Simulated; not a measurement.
# KTaO3 (Pm-3m) in the unnamed code: settings compared

Aim: see how the results for KTaO3 move with the level of theory and the settings. Levels: BLYP, LDA. Tasks: band structure, single point, equation of state.

All numbers are computed with the unnamed code; they aren't measurements. Logs are shortened: lines on timing, memory, paths and dates and some standing lists are left out, and cuts for length are marked.

## Step 1: The structure

Symmetry: Pm-3m, No. 221, cubic system. The conventional cell has a = 3.988 Å, b = 3.988 Å, c = 3.988 Å, α = 90.00°, β = 90.00°, γ = 90.00°. Around Ta (site symmetry m-3m) lie 6 O at 1.99 Å. K (site symmetry m-3m) has 12 O at 2.82 Å as nearest neighbours. O (site symmetry 4/mmm) has 2 Ta at 1.99 Å as nearest neighbours.

## Step 2: Band structure, BLYP

input.yaml reads:

```yaml
crystal:
  lattice:
    - [3.9883, 0.0, 0.0]
    - [0.0, 3.9883, 0.0]
    - [0.0, 0.0, 3.9883]
  atoms:
    - { symbol: Ta, position: [0.0, 0.0, 0.0] }
    - { symbol: K, position: [0.5, 0.5, 0.5] }
    - { symbol: O, position: [0.0, 0.0, 0.5] }
    - { symbol: O, position: [0.0, 0.5, 0.0] }
    - { symbol: O, position: [0.5, 0.0, 0.0] }
hamiltonian:
  xc: blyp
  pseudopotentials: { kind: paw }
kpoints:
  mp_grid: { grid: [7, 7, 7] }
  band_path:
    path:
      - [[0.0, 0.0, 0.0], [0.0, 0.5, 0.0], [0.5, 0.5, 0.0], [0.0, 0.0, 0.0], [0.5, 0.5, 0.5], [0.0, 0.5, 0.0]]
      - [[0.5, 0.5, 0.0], [0.5, 0.5, 0.5]]
    npoints: 14
scf:
  occupations: { method: fermi_dirac, width: 0.05 }
  n_extra_bands: 12
output:
  forces: true
  stress: true
  eigenvalues: true
  fatbands: false
```

Potentials or basis: unnamed-code PAW.

The run is started by

```
$ dft run input.yaml --threads 2 --pin off --max-ram 5120MiB --backend cpu --events-out ev --progress --plain --runs-dir out
```

Standard output:

```text
Warning: RAYON_NUM_THREADS=2 ignored (pool sized by the plan → 2); use --threads N
scf.n_extra_bands = 12 over 20 filled bands (N_el = 40.0): the run solves 32 bands
Engine: dft, aarch64-unknown-linux-gnu
Pseudopotentials: kind: paw
Pseudopotential: Ta, paw, valence charge 13, recommended cutoff 420 eV (normal), Ta.paw
Pseudopotential: K, paw, valence charge 9, recommended cutoff 420 eV (normal), K.paw
Pseudopotential: O, paw, valence charge 6, recommended cutoff 420 eV (normal), O.paw
Functional definition: BLYP
  parameter beta = 0.0042
  parameter a = 0.04918
  parameter b = 0.132
  parameter c = 0.2533
  parameter d = 0.349
  exchange = b88_x(beta = beta)
  correlation = lyp_c(a = a, b = b, c = c, d = d)
Crystal: 5 atoms, lattice volume = 63.440 Å³
Basis set: ecut = 420 eV, 1237 PW (Γ), exchange–correlation on 54×54×54 points (8 copies of the dense FFT grid, shifted against one another)
Bands: 32, of which v1, the nominal top of the filled ones, is band 20 counted from 1 (19 counted from 0)
Symmetry: 48 space group operations
Space group: Pm-3m (ITA 221), of the structure as read, at distance tolerance 4.0e-5 Å
k-points: 20 of 343
Non-local potential: Ta, projectors of the file, l = 0: 3, l = 1: 2, l = 2: 2, l = 3: 1
Non-local potential: K, projectors of the file, l = 0: 3, l = 1: 2, l = 2: 2
Non-local potential: O, projectors of the file, l = 0: 2, l = 1: 2, l = 2: 1
PAW form: soft (Blöchl's): semilocal exchange-correlation on the pseudo side does not see the compensation charge
PAW frozen core: Ta, regenerated for the run's functional, and the local potential with it (the file was generated under x = pbe(κ = 0.804, μ = 0.2195149727645171), c = pbe(β = 0.06672455060314922))
PAW frozen core: K, regenerated for the run's functional, and the local potential with it (the file was generated under x = pbe(κ = 0.804, μ = 0.2195149727645171), c = pbe(β = 0.06672455060314922))
PAW frozen core: O, regenerated for the run's functional, and the local potential with it (the file was generated under x = pbe(κ = 0.804, μ = 0.2195149727645171), c = pbe(β = 0.06672455060314922))
PAW one-centre angular grid: Ta, 590 points (default); XC on 64 Gauss nodes
PAW one-centre angular grid: K, 110 points (default); XC on 64 Gauss nodes
PAW one-centre angular grid: O, 110 points (default); XC on 64 Gauss nodes
Initial density: superposition of atomic densities (neutral atoms: chi_scale 0, normalization atom), corrected by the library's trained network
Initial wavefunctions: pseudopotential atomic-orbital guess
Functional: x = b88, c = lyp
SCF iter   1: F=—  HF=-13214.171678 eV  |F-HF|=—  |Δ(HF+E_count)|=         —  Δρ=1.94e-2  dr2=1.73e-1  ethr=1.77e-3  ⟨swp⟩=5.8  Hψ=3176  notcnv=0  defer=7
preconditioner: auto → Resta (q_TF=auto, 2.526 Å⁻¹)  ε∞=3.5  [insulator: Δε(μ)=2.589 eV  Ē_g=16.211 eV  σ=0.050 eV  W_gap=1.00  n_scr=18 (ndim 8)  ℏωp=25.5 eV  f_vac=0.012  D(μ)=0.00/eV (n_scr^D=0)  ε∞_Penn≈3.5]
SCF iter   2: F=—  HF=-13214.133095 eV  |F-HF|=—  |Δ(HF+E_count)|=   3.86e-2  Δρ=5.80e-3  dr2=1.98e-2  ethr=4.32e-4  ⟨swp⟩=2.0  Hψ=1119  notcnv=0  defer=118
SCF iter   3: F=—  HF=-13214.128708 eV  |F-HF|=—  |Δ(HF+E_count)|=   4.39e-3  Δρ=1.32e-3  dr2=5.67e-4  ethr=4.94e-5  ⟨swp⟩=2.0  Hψ=813  notcnv=0  defer=120
SCF iter   4: F=—  HF=-13214.128738 eV  |F-HF|=—  |Δ(HF+E_count)|=   2.97e-5  Δρ=2.05e-4  dr2=1.13e-5  ethr=1.42e-6  ⟨swp⟩=2.0  Hψ=891  notcnv=0  defer=120
SCF iter   5: F=—  HF=-13214.129624 eV  |F-HF|=—  |Δ(HF+E_count)|=   8.86e-4  Δρ=4.75e-5  dr2=1.11e-6  ethr=2.82e-8  ⟨swp⟩=2.0  Hψ=934  notcnv=0  defer=120
SCF iter   6: F=-13214.129624 eV  HF=-13214.129624 eV  |F-HF|=4.68e-9  |Δ(HF+E_count)|=   1.43e-7  Δρ=1.01e-5  dr2=4.32e-8  ethr=2.50e-10  ⟨swp⟩=7.3  Hψ=2991  notcnv=0
SCF 1 converged in 6 iterations: F = -13214.129624 eV  dr2 = 4.32e-8
NSCF: frozen V_eff on 86 k-points
SCF converged after 6 iterations
Free energy (F): -13214.129624 eV
Harris-Foulkes:  -13214.129624 eV  (|F-HF|=4.68e-9)
Internal energy: -13214.129624 eV  (E = F + TS)
E sigma→0 (E₀):  -13214.129624 eV
Fermi energy:    10.243047 eV
--- Per-component energies (eV) ---
  E_band       = -239.403663
  E_kinetic    = 1148.465012
  E_local      = -2230.589963  (includes V_loc(G=0)·N_el)
  E_nonlocal   = 173.229048
  E_hartree    = 782.421771
  E_xc         = -569.919400
  E_vxc        = -643.941886  (∫ρ·V_xc dr)
  E_paw        = -9696.667577  (= ΣΔE_a)
  E_vpaw       = -251.418066  (= ΣTr[D̂ρ^β])
  E_aug_tail   = 0.007622  (compensation charges beyond the density's cutoff)
  E_ewald      = -2821.337382
  E_core_change = 0.261245  (= ΣΔE_core)
  E_smearing   = -0.000000  (= −TS)
  E_closure    = -0.000000  (closes the sum)
  Σ components = -13214.129624   (vs F -13214.129624, Δ=0.00e0)
--- Forces (eV/Å), atoms counted from 1 ---
  atom   1  Ta    -0.00000000     0.00000000     0.00000000
  atom   2  K      0.00000000    -0.00000000     0.00000000
  atom   3  O      0.00000000     0.00000000    -0.00000000
  atom   4  O      0.00000000    -0.00000000     0.00000000
  atom   5  O      0.00000000    -0.00000000     0.00000000
  max |Σ_I F_I| component: 2.64e-29 eV/Å
--- Stress (GPa, compression-positive) ---
       10.160012       0.000000       0.000000
       -0.000000      10.160012       0.000000
        0.000000       0.000000      10.160012
  P = ⅓ Tr σ = 10.1600 GPa (101.600 kbar)
--- Band table (eV; the first three rows and the last of 20) ---
  k-point 0: bands = ["-58.4739", "-24.9657", "-24.9657", "-24.9657", "-18.2531", "-8.3301", "-7.6470", "-7.6470", "-1.8318", "-1.8318", "-1.8318", "6.7346", "6.7346", "6.7346", "8.0609", "8.0609", "8.0609", "8.4896", "8.4896", "8.4896", "11.3633", "11.3633", "11.3633", "15.9022", "15.9365", "15.9365", "17.2396", "17.2396", "20.2351", "20.2351", "20.2351", "23.2814"]
  k-point 1: bands = ["-58.4738", "-24.9824", "-24.9651", "-24.9651", "-18.2480", "-8.2757", "-7.6427", "-7.5364", "-1.8247", "-1.8247", "-1.8041", "6.2445", "6.7108", "6.7108", "7.7669", "7.7669", "7.9622", "7.9714", "8.3963", "8.3963", "11.3910", "11.9573", "11.9573", "15.9453", "16.1996", "16.7791", "17.4875", "17.5362", "20.0958", "20.2925", "20.2925", "23.2598"]
  k-point 2: bands = ["-58.4737", "-25.0193", "-24.9635", "-24.9635", "-18.2365", "-8.2295", "-7.6330", "-7.1748", "-1.8089", "-1.8089", "-1.7416", "4.9464", "6.6553", "6.6553", "7.2202", "7.2202", "7.3537", "7.7823", "8.3162", "8.3162", "11.4550", "13.1107", "13.1107", "15.9605", "16.9055", "17.8575", "18.0701", "18.6754", "19.7952", "20.3592", "20.3592", "23.0846"]
  k-point 19: bands = ["-58.4729", "-25.0404", "-25.0403", "-25.0403", "-18.1991", "-6.8273", "-6.7689", "-6.7689", "-2.0541", "-2.0541", "-2.0124", "3.8639", "3.9265", "3.9265", "5.2363", "5.3187", "5.3187", "8.9885", "8.9885", "9.0392", "15.3197", "15.3732", "15.3732", "18.3065", "18.3065", "18.3454", "20.2727", "20.9192", "20.9192", "21.4741", "21.4741", "23.5009"]
```

Run time: 3.6 s. Hardware: 2 threads of Arm Neoverse V1, shared host; peak memory 0.35 GiB.

Results:

- Free energy: -13214.1296 eV
- Pressure: 10.2 GPa
- Band gap on the k mesh: 2.32 eV, indirect (least direct gap 2.87 eV)
- Band gap along the path: 2.27 eV, indirect (least direct gap 2.87 eV)

Levels at the corners of the path, in eV from the valence-band top:
```
point  band 18  band 19  band 20  band 21  band 22  band 23
    Γ    -0.61    -0.61    -0.61     2.27     2.27     2.27
    X    -1.48    -0.83    -0.83     2.42     5.04     5.04
    M    -1.39    -1.39    -0.04     5.08     5.08     6.34
    Γ    -0.61    -0.61    -0.61     2.27     2.27     2.27
    R     0.00     0.00     0.00     6.47     6.47     6.47
    X    -1.48    -0.83    -0.83     2.42     5.04     5.04
    M    -1.39    -1.39    -0.04     5.08     5.08     6.34
    R     0.00     0.00     0.00     6.47     6.47     6.47
```

Caveat: the k mesh misses the band edges, so the gap on the mesh is wider than the one along the path; the pressure holds a Pulay correction of +0.6 GPa for the finite cutoff; spin-orbit coupling is left out, which moves the levels of the heavy elements; the PAW data sets come from PBE, with cores solved anew for the run's functional, which leaves a small shift of forces and pressure. A hybrid or GW would open this gap; BLYP tends to underestimate it.

## Step 3: Single point, LDA, 11.93 Å³/atom (volume scaled by 0.94)

input.yaml reads:

```yaml
crystal:
  lattice:
    - [3.9068832774, 0.0, 0.0]
    - [0.0, 3.9068832774, 0.0]
    - [0.0, 0.0, 3.9068832774]
  atoms:
    - { symbol: Ta, position: [0.0, 0.0, 0.0] }
    - { symbol: K, position: [0.5, 0.5, 0.5] }
    - { symbol: O, position: [0.0, 0.0, 0.5] }
    - { symbol: O, position: [0.0, 0.5, 0.0] }
    - { symbol: O, position: [0.5, 0.0, 0.0] }
hamiltonian:
  xc: lda
  pseudopotentials: { kind: paw, xc_functional: lda, accuracy: standard }
kpoints:
  mp_grid: { grid: [7, 7, 7] }
scf:
  occupations: { method: fermi_dirac, width: 0.05 }
output:
  forces: true
  stress: true
  eigenvalues: true
```

Potentials or basis: JTH PAW LDA.

The run is started by

```
$ dft run input.yaml --threads 2 --pin off --max-ram 5120MiB --backend cpu --events-out ev --progress --plain --runs-dir out
```

Standard output:

```text
Warning: the checks of this Ta dataset prove no rule for summing its radial tables, as where they were carried onto another mesh than they were made on, and Gregory's rule is taken, under which a leading mesh point left out moves its sums only by what lay on the interval it spanned. That does not make them correct, and they differ from Quantum ESPRESSO's on this file; a re-export a fraction of a mesh step off can move them. hamiltonian.pseudopotentials.radial_quadrature: simpson_from_first_knot sums it by `pw.x`'s rule; on a PAW file no value gives `pw.x`'s numbers. What more to know: hamiltonian.pseudopotentials.radial_quadrature, in the input reference
Warning: the checks of this K dataset prove no rule for summing its radial tables, as where they were carried onto another mesh than they were made on, and Gregory's rule is taken, under which a leading mesh point left out moves its sums only by what lay on the interval it spanned. That does not make them correct, and they differ from Quantum ESPRESSO's on this file; a re-export a fraction of a mesh step off can move them. hamiltonian.pseudopotentials.radial_quadrature: simpson_from_first_knot sums it by `pw.x`'s rule; on a PAW file no value gives `pw.x`'s numbers. What more to know: hamiltonian.pseudopotentials.radial_quadrature, in the input reference
[... 74 lines left out ...]
  k-point 2: bands = ["-57.9716", "-24.6389", "-24.5609", "-24.5609", "-17.6224", "-8.1839", "-7.5058", "-6.9365", "-1.3993", "-1.3993", "-1.2993", "4.8931", "6.6439", "6.6439", "7.1547", "7.1547", "7.2906", "7.6931", "8.4287", "8.4287", "11.4836", "13.3778", "13.3778", "16.7469", "17.2989"]
  k-point 19: bands = ["-57.9694", "-24.6679", "-24.6676", "-24.6676", "-17.5660", "-6.4987", "-6.4270", "-6.4270", "-1.7607", "-1.7607", "-1.6991", "3.7130", "3.7130", "3.7242", "5.0447", "5.1506", "5.1506", "9.0946", "9.0946", "9.1530", "15.8711", "15.9510", "15.9510", "18.3859", "18.3859"]
```

Run time: 4.5 s. Hardware: 2 threads of Arm Neoverse V1, shared host; peak memory 0.52 GiB.

Results:

```
Free energy            : -12808.9265 eV
Pressure               : 7.9 GPa
Band gap on the k mesh : 2.22 eV, indirect (least direct gap 2.74 eV)
```

Caveat: odd divisions of the mesh miss points on the zone boundary, where band edges often lie, so the gap on the mesh can be too wide; spin-orbit coupling is left out, which moves the levels of the heavy elements.

## Step 4: Single point, LDA, 12.18 Å³/atom (volume scaled by 0.96)

Edit input.yaml of step 3 so:

```diff
@@ -2,5 +2,5 @@
   lattice:
-    - [3.9068832774, 0.0, 0.0]
-    - [0.0, 3.9068832774, 0.0]
-    - [0.0, 0.0, 3.9068832774]
+    - [3.9343974464, 0.0, 0.0]
+    - [0.0, 3.9343974464, 0.0]
+    - [0.0, 0.0, 3.9343974464]
   atoms:
@@ -22 +22,5 @@
   eigenvalues: true
+  write_density: true
+  write_potential: true
+  elf: true
+  volumetric_format: npy
```

The run is started by

```
$ dft run input.yaml --threads 2 --pin off --max-ram 5120MiB --backend cpu --events-out ev --progress --plain --runs-dir out
```

It took 6 s on 2 threads of Arm Neoverse V1, shared host; peak memory 0.53 GiB.

It converged, with:

```yaml
Free_energy: -12808.9686 eV
Pressure: 2.8 GPa
Band_gap_on_the_k_mesh: 2.17 eV, indirect (least direct gap 2.72 eV)
```

Caveat: odd divisions of the mesh miss points on the zone boundary, where band edges often lie, so the gap on the mesh can be too wide; spin-orbit coupling is left out, which moves the levels of the heavy elements.

## Step 5: Single point, LDA, 12.43 Å³/atom (volume scaled by 0.98)

Edit input.yaml of step 4 so:

```diff
@@ -2,5 +2,5 @@
   lattice:
-    - [3.9343974464, 0.0, 0.0]
-    - [0.0, 3.9343974464, 0.0]
-    - [0.0, 0.0, 3.9343974464]
+    - [3.9615320794, 0.0, 0.0]
+    - [0.0, 3.9615320794, 0.0]
+    - [0.0, 0.0, 3.9615320794]
   atoms:
```

The run is started by

```
$ dft run input.yaml --threads 2 --pin off --max-ram 5120MiB --backend cpu --events-out ev --progress --plain --runs-dir out
```

It took 6 s on 2 threads of Arm Neoverse V1, shared host; peak memory 0.53 GiB.

Results (log left out):

```yaml
Free_energy: -12808.9726 eV
Pressure: -1.7 GPa
Band_gap_on_the_k_mesh: 2.13 eV, indirect (least direct gap 2.70 eV)
```

Caveat: odd divisions of the mesh miss points on the zone boundary, where band edges often lie, so the gap on the mesh can be too wide; spin-orbit coupling is left out, which moves the levels of the heavy elements.

## Step 6: Single point, LDA, 12.69 Å³/atom

Edit input.yaml of step 5 so:

```diff
@@ -2,5 +2,5 @@
   lattice:
-    - [3.9615320794, 0.0, 0.0]
-    - [0.0, 3.9615320794, 0.0]
-    - [0.0, 0.0, 3.9615320794]
+    - [3.9883, 0.0, 0.0]
+    - [0.0, 3.9883, 0.0]
+    - [0.0, 0.0, 3.9883]
   atoms:
@@ -22,5 +22 @@
   eigenvalues: true
-  write_density: true
-  write_potential: true
-  elf: true
-  volumetric_format: npy
```

Potentials or basis: JTH PAW LDA.

The run is started by

```
$ dft run input.yaml --threads 2 --pin off --max-ram 5120MiB --backend cpu --events-out ev --progress --plain --runs-dir out
```

It took 5.3 s on 2 threads of Arm Neoverse V1, shared host; peak memory 0.55 GiB.

Results (log left out):

```
Free energy            : -12808.9424 eV
Pressure               : -5.8 GPa
Band gap on the k mesh : 2.09 eV, indirect (least direct gap 2.67 eV)
```

Caveat: odd divisions of the mesh miss points on the zone boundary, where band edges often lie, so the gap on the mesh can be too wide; spin-orbit coupling is left out, which moves the levels of the heavy elements.

## Step 7: Single point, LDA, 12.94 Å³/atom (volume scaled by 1.02)

Edit input.yaml of step 6 so:

```diff
@@ -2,5 +2,5 @@
   lattice:
-    - [3.9883, 0.0, 0.0]
-    - [0.0, 3.9883, 0.0]
-    - [0.0, 0.0, 3.9883]
+    - [4.0147133525, 0.0, 0.0]
+    - [0.0, 4.0147133525, 0.0]
+    - [0.0, 0.0, 4.0147133525]
   atoms:
```

The run is started by

```
$ dft run input.yaml --threads 2 --pin off --max-ram 5120MiB --backend cpu --events-out ev --progress --plain --runs-dir out
```

It took 5.4 s on 2 threads of Arm Neoverse V1, shared host; peak memory 0.56 GiB.

Results (log left out):

* Free energy: -12808.8818 eV
* Pressure: -9.4 GPa
* Band gap on the k mesh: 2.05 eV, indirect (least direct gap 2.63 eV)

Caveat: odd divisions of the mesh miss points on the zone boundary, where band edges often lie, so the gap on the mesh can be too wide; spin-orbit coupling is left out, which moves the levels of the heavy elements.

## Step 8: Single point, LDA, 13.20 Å³/atom (volume scaled by 1.04)

Edit input.yaml of step 7 so:

```diff
@@ -2,5 +2,5 @@
   lattice:
-    - [4.0147133525, 0.0, 0.0]
-    - [0.0, 4.0147133525, 0.0]
-    - [0.0, 0.0, 4.0147133525]
+    - [4.0407836503, 0.0, 0.0]
+    - [0.0, 4.0407836503, 0.0]
+    - [0.0, 0.0, 4.0407836503]
   atoms:
```

The run is started by

```
$ dft run input.yaml --threads 2 --pin off --max-ram 5120MiB --backend cpu --events-out ev --progress --plain --runs-dir out
```

Wall time 5.6 s (2 threads of Arm Neoverse V1, shared host); peak memory 0.56 GiB.

It converged, with:

* Free energy: -12808.7940 eV
* Pressure: -12.7 GPa
* Band gap on the k mesh: 2.01 eV, indirect (least direct gap 2.60 eV)

Caveat: odd divisions of the mesh miss points on the zone boundary, where band edges often lie, so the gap on the mesh can be too wide; spin-orbit coupling is left out, which moves the levels of the heavy elements.

## Step 9: Single point, LDA, 13.45 Å³/atom (volume scaled by 1.06)

Edit input.yaml of step 8 so:

```diff
@@ -2,5 +2,5 @@
   lattice:
-    - [4.0407836503, 0.0, 0.0]
-    - [0.0, 4.0407836503, 0.0]
-    - [0.0, 0.0, 4.0407836503]
+    - [4.0665218197, 0.0, 0.0]
+    - [0.0, 4.0665218197, 0.0]
+    - [0.0, 0.0, 4.0665218197]
   atoms:
```

Potentials or basis: JTH PAW LDA.

The run is started by

```
$ dft run input.yaml --threads 2 --pin off --max-ram 5120MiB --backend cpu --events-out ev --progress --plain --runs-dir out
```

Run time: 5.5 s. Hardware: 2 threads of Arm Neoverse V1, shared host; peak memory 0.57 GiB.

The run converged. Its results:

- Free energy: -12808.6819 eV
- Pressure: -15.6 GPa
- Band gap on the k mesh: 1.97 eV, indirect (least direct gap 2.56 eV)

Caveat: odd divisions of the mesh miss points on the zone boundary, where band edges often lie, so the gap on the mesh can be too wide; spin-orbit coupling is left out, which moves the levels of the heavy elements.

## Step 10: Equation of state, LDA

This step only gathers the single runs of the series.

Results:

* Equilibrium volume: 12.33 Å³/atom
* Bulk modulus: 219 GPa
* Pressure derivative of the bulk modulus: 4.5

Energy against volume, from the lowest point:
| volume (Å³/atom) | energy (meV/atom) |
| --- | --- |
| 11.927 | 9.22 |
| 12.180 | 0.79 |
| 12.434 | 0.00 |
| 12.688 | 6.02 |
| 12.942 | 18.14 |
| 13.196 | 35.71 |
| 13.449 | 58.13 |
